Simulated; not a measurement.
**WSi (singlet): the correlation ladder at distance W1–Si2 = 2.160 Å, def2-SVP**

How much of the correlation energy of WSi (singlet) does each wave-function method recover here?

Method: def2-SVP, core rule «outside noble gas», up to 9 orbitals frozen; program: unnamed code, Gaussian basis.

Plan: UHF; CCSD(T) on RHF; CCSD(T) on UHF; CISD; CCSDT(Q) on RHF; CCSDT(Q) on UHF; CCSDTQ on RHF; CASSCF and MRCISD+Q, 2 electrons in 2 orbitals; CASSCF and NEVPT2, 2 electrons in 2 orbitals; CASSCF and MRCISD+Q, 10 electrons in 10 orbitals; CASSCF and NEVPT4(SD), 10 electrons in 10 orbitals; CASSCF and NEVPT2, 10 electrons in 10 orbitals.

10 further runs of the same task are left out: 4 for a known fault of the program, 6 that didn't finish.

## (1) The system

The geometry derives from a PBE0/def2-TZVP stationary point (not a proven minimum). One bond is set to the value named and the two fragments are kept rigid. No spin-orbit coupling is included. Elements past krypton take def2 core potentials.

2 atoms, charge 0, spin multiplicity 1.

Atoms are counted from 1 here; the program's logs count them from 0.

Bond lengths: W1–Si2 2.160 Å.

In the tables R marks a restricted determinant and U an unrestricted one; 'pair' is the active space of 2 electrons in 2 orbitals; 'valence' is the active space of 10 electrons in 10 orbitals; energies count from the table's Hartree-Fock row.

## (2) UHF

Contents of in.yaml:

```yaml
crystal:
  periodic: [false, false, false]
  atoms:
    - {symbol: W, position_ang: [0.000000, 0.000000, 0.000000]}
    - {symbol: Si, position_ang: [0.000000, 0.000000, 2.160414]}
basis:
  gaussian: {orbitals: def2-SVP}
magnetization: {spin_polarized: true, initial_magnetization: 0}
hamiltonian: {xc: hf}
output: {orbitals: {seedname: orbitals}}
```

Run with:

```console
> dft run in.yaml --threads 1 --pin off --events-out ev --progress --plain --max-ram 8192MiB --backend cpu
```

The log of the run (excerpt; [...] marks lines left out):

```text
Functional definition: HF
  name "HF"
  cite "Fock, Z. Phys. 61, 126 (1930) doi:10.1007/BF01340294"
  parent pbe
[...]
483 factors; integrals over basis functions are off by at most 7.1e-4 eV
[...]
mean field -9661.32996708 eV, -355.0473276055 hartree, gradient 9.2e-6 eV, S^2 3.137876; 19 other end points of the search recorded, 0 dependent functions left out
reference -9661.32996708 eV, -355.0473276055 hartree; 14, 14 occupied and 36, 36 virtual orbitals, 483 factors
Total energy: -9661.32996708 eV, -355.0473276055 hartree
```

Wall time 7.5 s (1 thread of AMD EPYC 7R13, shared host).

From the report: ⟨S²⟩ of the determinant 3.138 (pure singlet: 0.00). The determinant is far from a pure spin state, so its energy mixes those of several spin states (harmless only where they are near-degenerate, as at dissociation).

The unrestricted solution breaks the spin symmetry, so the restricted determinant is unstable here.

## (3) CCSD(T) on RHF

Contents of in.yaml:

```yaml
crystal:
  periodic: [false, false, false]
  atoms:
    - {symbol: W, position_ang: [0.000000, 0.000000, 0.000000]}
    - {symbol: Si, position_ang: [0.000000, 0.000000, 2.160414]}
basis:
  gaussian: {orbitals: def2-SVP}
magnetization: {spin_polarized: false}
correlation: {method: ccsd_t, electrons: outside_noble_gas}
```

Same command.

The log of the run (excerpt; [...] marks lines left out):

```text
Functional definition: HF
  name "HF"
  cite "Fock, Z. Phys. 61, 126 (1930) doi:10.1007/BF01340294"
  parent pbe
[...]
483 factors; integrals over basis functions are off by at most 7.1e-4 eV
[...]
mean field -9659.55942256 eV, -354.9822612944 hartree, gradient 6.7e-6 eV, S^2 0.000000; 16 other end points of the search recorded, 0 dependent functions left out; unrestricted orbitals would lower it
[...]
determinant -9659.55942256 eV, -354.9822612944 hartree, with singles and doubles -9666.96049450 eV, -355.2542456715 hartree
determinant -9659.11086372 eV, -354.9657770611 hartree, with singles and doubles -9666.26632901 eV, -355.2287355606 hartree
determinant -9658.96024238 eV, -354.9602418292 hartree, with singles and doubles -9666.01854102 eV, -355.2196295197 hartree
determinant -9658.20631908 eV, -354.9325356590 hartree, with singles and doubles -9664.59019273 eV, -355.1671386884 hartree
determinant -9658.10895856 eV, -354.9289577257 hartree, with singles and doubles -9664.57256657 eV, -355.1664909390 hartree
[...]
unrestricted determinant -9661.32996708 eV, -355.0473276054 hartree, S^2 3.1379
9 core orbitals not correlated: weight in the atoms' cores, before any rotation towards them, 0.998 or more for the frozen orbitals, at most 0.001 for the correlated occupied ones
reference -9659.55942256 eV, -354.9822612944 hartree; 5, 5 occupied and 36, 36 virtual orbitals, 483 factors
second order -7.43536936 eV of doubles, -0.00000000 eV of singles
cycle   1  -7.40773056 eV  change   -6.7e-3 eV  update   9.6e-3
[...]
cycle  10  -7.43898568 eV  change    4.7e-6 eV  update   8.5e-6
perturbative correction -0.73001419 eV, -0.0268275266 hartree
Total energy: -9667.72842242 eV, -355.2824665024 hartree
```

Run time: 12 s. Hardware: 1 thread of AMD EPYC 7R13, shared host.

From the report: correlation -8.1690 eV; T1 0.037; largest double amplitude 0.15.

## (4) CCSD(T) on UHF

Edit in.yaml of step 3 so:

```diff
@@ -7,3 +7,3 @@
   gaussian: {orbitals: def2-SVP}
-magnetization: {spin_polarized: false}
+magnetization: {spin_polarized: true, initial_magnetization: 0}
 correlation: {method: ccsd_t, electrons: outside_noble_gas}
```

The command is unchanged.

The log of the run (excerpt; [...] marks lines left out):

```text
Functional definition: HF
  name "HF"
  cite "Fock, Z. Phys. 61, 126 (1930) doi:10.1007/BF01340294"
  parent pbe
[...]
483 factors; integrals over basis functions are off by at most 7.1e-4 eV
[...]
mean field -9661.32996708 eV, -355.0473276055 hartree, gradient 9.2e-6 eV, S^2 3.137876; 52 other end points of the search recorded, 0 dependent functions left out
determinant -9661.32996708 eV, -355.0473276055 hartree, with singles and doubles -9666.88031393 eV, -355.2512990902 hartree
determinant -9661.17286524 eV, -355.0415542194 hartree, with singles and doubles -9667.39340950 eV, -355.2701550046 hartree
determinant -9661.08246641 eV, -355.0382321236 hartree, with singles and doubles -9666.99952036 eV, -355.2556798456 hartree
determinant -9660.99471917 eV, -355.0350074719 hartree, with singles and doubles -9666.88115732 eV, -355.2513300843 hartree
[...]
determinant -9660.00198582 eV, -354.9985251943 hartree, with singles and doubles -9666.98344400 eV, -355.2550890502 hartree
determinant -9659.55942256 eV, -354.9822612944 hartree, with singles and doubles -9666.99840672 eV, -355.2556389203 hartree
[...]
9 core orbitals not correlated: weight in the atoms' cores, before any rotation towards them, 0.998 or more for the frozen orbitals, at most 0.001 for the correlated occupied ones
reference -9661.17286524 eV, -355.0415542194 hartree; 5, 5 occupied and 36, 36 virtual orbitals, 483 factors
second order -4.84386107 eV of doubles, -0.00000000 eV of singles
cycle   1  -6.29030067 eV  change    7.9e-8 eV  update   5.1e-6
[...]
cycle   3  -6.29030545 eV  change   -1.3e-6 eV  update   3.0e-6
perturbative correction -0.46466584 eV, -0.0170761547 hartree
WARN: the results are in doubt because among natural orbitals the method converges to other amplitudes
Total energy: -9667.92783654 eV, -355.2897948358 hartree
In doubt: among natural orbitals the method converges to other amplitudes
```

It took 50 s on 1 thread of AMD EPYC 7R13, shared host.

From the report: ⟨S²⟩ of the determinant 2.355 (pure singlet: 0.00); correlation -6.7550 eV; T1 0.136; largest double amplitude 0.09. The determinant is far from a pure spin state, so its energy mixes those of several spin states (harmless only where they are near-degenerate, as at dissociation). The program marks this result as in doubt; its last lines say why.

## (5) CISD

Contents of in.yaml:

```yaml
crystal:
  periodic: [false, false, false]
  atoms:
    - {symbol: W, position_ang: [0.000000, 0.000000, 0.000000]}
    - {symbol: Si, position_ang: [0.000000, 0.000000, 2.160414]}
basis:
  gaussian: {orbitals: def2-SVP}
correlation: {active_space: {ras: {orbitals: [5, 0, 36], electrons: 10, max_holes: 2, max_particles: 2}, fixed_orbitals: true}}
```

The command is unchanged.

The log of the run (excerpt; [...] marks lines left out):

```text
Functional definition: HF
  name "HF"
  cite "Fock, Z. Phys. 61, 126 (1930) doi:10.1007/BF01340294"
  parent pbe
[...]
483 factors; integrals over basis functions are off by at most 7.1e-4 eV
[...]
mean field -9659.55942256 eV, -354.9822612944 hartree, gradient 6.7e-6 eV, S^2 0.000000; 15 other end points of the search recorded, 0 dependent functions left out
reference -9659.55942256 eV, -354.9822612944 hartree; 14, 14 occupied and 36, 36 virtual orbitals, 483 factors
state -9665.95601885 eV, -355.2173318723 hartree
Total energy: -9665.95601885 eV, -355.2173318723 hartree
```

Wall time 2.8 s (1 thread of AMD EPYC 7R13, shared host).

From the report: 12,149 determinants.

## (6) CCSDT(Q) on RHF

Contents of in.yaml:

```yaml
crystal:
  periodic: [false, false, false]
  atoms:
    - {symbol: W, position_ang: [0.000000, 0.000000, 0.000000]}
    - {symbol: Si, position_ang: [0.000000, 0.000000, 2.160414]}
basis:
  gaussian: {orbitals: def2-SVP}
magnetization: {spin_polarized: false}
correlation: {method: ccsdt_q, electrons: outside_noble_gas}
```

The command is unchanged.

The log of the run (excerpt; [...] marks lines left out):

```text
Functional definition: HF
  name "HF"
  cite "Fock, Z. Phys. 61, 126 (1930) doi:10.1007/BF01340294"
  parent pbe
[...]
827 factors; integrals over basis functions are off by at most 1.9e-7 eV
[...]
mean field -9659.55944867 eV, -354.9822622541 hartree, gradient 6.5e-6 eV, S^2 0.000000; 16 other end points of the search recorded, 0 dependent functions left out; unrestricted orbitals would lower it
[...]
determinant -9659.55944867 eV, -354.9822622541 hartree, with singles and doubles -9666.96051028 eV, -355.2542462516 hartree
determinant -9659.11088885 eV, -354.9657779847 hartree, with singles and doubles -9666.26634806 eV, -355.2287362605 hartree
determinant -9658.96026747 eV, -354.9602427512 hartree, with singles and doubles -9666.01857643 eV, -355.2196308210 hartree
determinant -9658.20633804 eV, -354.9325363557 hartree, with singles and doubles -9664.59022004 eV, -355.1671396920 hartree
determinant -9658.10897867 eV, -354.9289584646 hartree, with singles and doubles -9664.57259293 eV, -355.1664919074 hartree
[...]
unrestricted determinant -9661.32998931 eV, -355.0473284224 hartree, S^2 3.1379
9 core orbitals not correlated: weight in the atoms' cores, before any rotation towards them, 0.998 or more for the frozen orbitals, at most 0.001 for the correlated occupied ones
reference -9659.55944867 eV, -354.9822622541 hartree; 5, 5 occupied and 36, 36 virtual orbitals, 827 factors
second order -7.43539276 eV of doubles, -0.00000000 eV of singles
cycle   1  -6.60441229 eV  change    8.3e-1 eV  update   2.0e-1
[...]
cycle  29  -8.22735411 eV  change    4.7e-7 eV  update   4.5e-7
perturbative correction -0.17460461 eV, -0.0064166011 hartree
Total energy: -9667.96140739 eV, -355.2910285421 hartree
```

Run time: 22 s. Hardware: 1 thread of AMD EPYC 7R13, shared host.

From the report: correlation -8.4020 eV; T1 0.040; largest double amplitude 0.26.

## (7) CCSDT(Q) on UHF

Edit in.yaml of step 6 so:

```diff
@@ -7,3 +7,3 @@
   gaussian: {orbitals: def2-SVP}
-magnetization: {spin_polarized: false}
+magnetization: {spin_polarized: true, initial_magnetization: 0}
 correlation: {method: ccsdt_q, electrons: outside_noble_gas}
```

The command is unchanged.

The log of the run (excerpt; [...] marks lines left out):

```text
Functional definition: HF
  name "HF"
  cite "Fock, Z. Phys. 61, 126 (1930) doi:10.1007/BF01340294"
  parent pbe
[...]
827 factors; integrals over basis functions are off by at most 1.9e-7 eV
[...]
mean field -9661.32998931 eV, -355.0473284224 hartree, gradient 9.4e-6 eV, S^2 3.137875; 52 other end points of the search recorded, 0 dependent functions left out
determinant -9661.32998931 eV, -355.0473284224 hartree, with singles and doubles -9666.88032543 eV, -355.2512995127 hartree
determinant -9661.17289201 eV, -355.0415552033 hartree, with singles and doubles -9667.39342511 eV, -355.2701555780 hartree
determinant -9661.08249284 eV, -355.0382330949 hartree, with singles and doubles -9666.99953597 eV, -355.2556804193 hartree
determinant -9660.99474278 eV, -355.0350083399 hartree, with singles and doubles -9666.88117986 eV, -355.2513309126 hartree
[...]
determinant -9660.00201148 eV, -354.9985261374 hartree, with singles and doubles -9666.98344751 eV, -355.2550891793 hartree
determinant -9659.55944867 eV, -354.9822622541 hartree, with singles and doubles -9666.99842250 eV, -355.2556394998 hartree
9 core orbitals not correlated: weight in the atoms' cores, before any rotation towards them, 0.998 or more for the frozen orbitals, at most 0.001 for the correlated occupied ones
reference -9661.17289201 eV, -355.0415552033 hartree; 5, 5 occupied and 36, 36 virtual orbitals, 827 factors
second order -4.84385842 eV of doubles, -0.00000000 eV of singles
cycle   1  -5.08030486 eV  change   -2.4e-1 eV  update   1.6e-1
[...]
cycle  54  -6.91559594 eV  change   -2.4e-7 eV  update   1.1e-7
perturbative correction -0.11888029 eV, -0.0043687700 hartree
WARN: the results are in doubt because among natural orbitals full CI differs from the method by +0.762 eV
Total energy: -9668.20736825 eV, -355.3000674367 hartree
In doubt: among natural orbitals full CI differs from the method by +0.762 eV
```

Wall time 2 min (1 thread of AMD EPYC 7R13, shared host); peak memory 0.4 GiB.

From the report: ⟨S²⟩ of the determinant 2.355 (pure singlet: 0.00); correlation -7.0345 eV; T1 0.149; largest double amplitude 0.18. The determinant is far from a pure spin state, so its energy mixes those of several spin states (harmless only where they are near-degenerate, as at dissociation). The program marks this result as in doubt; its last lines say why.

(Continued in part 2 of 2.)
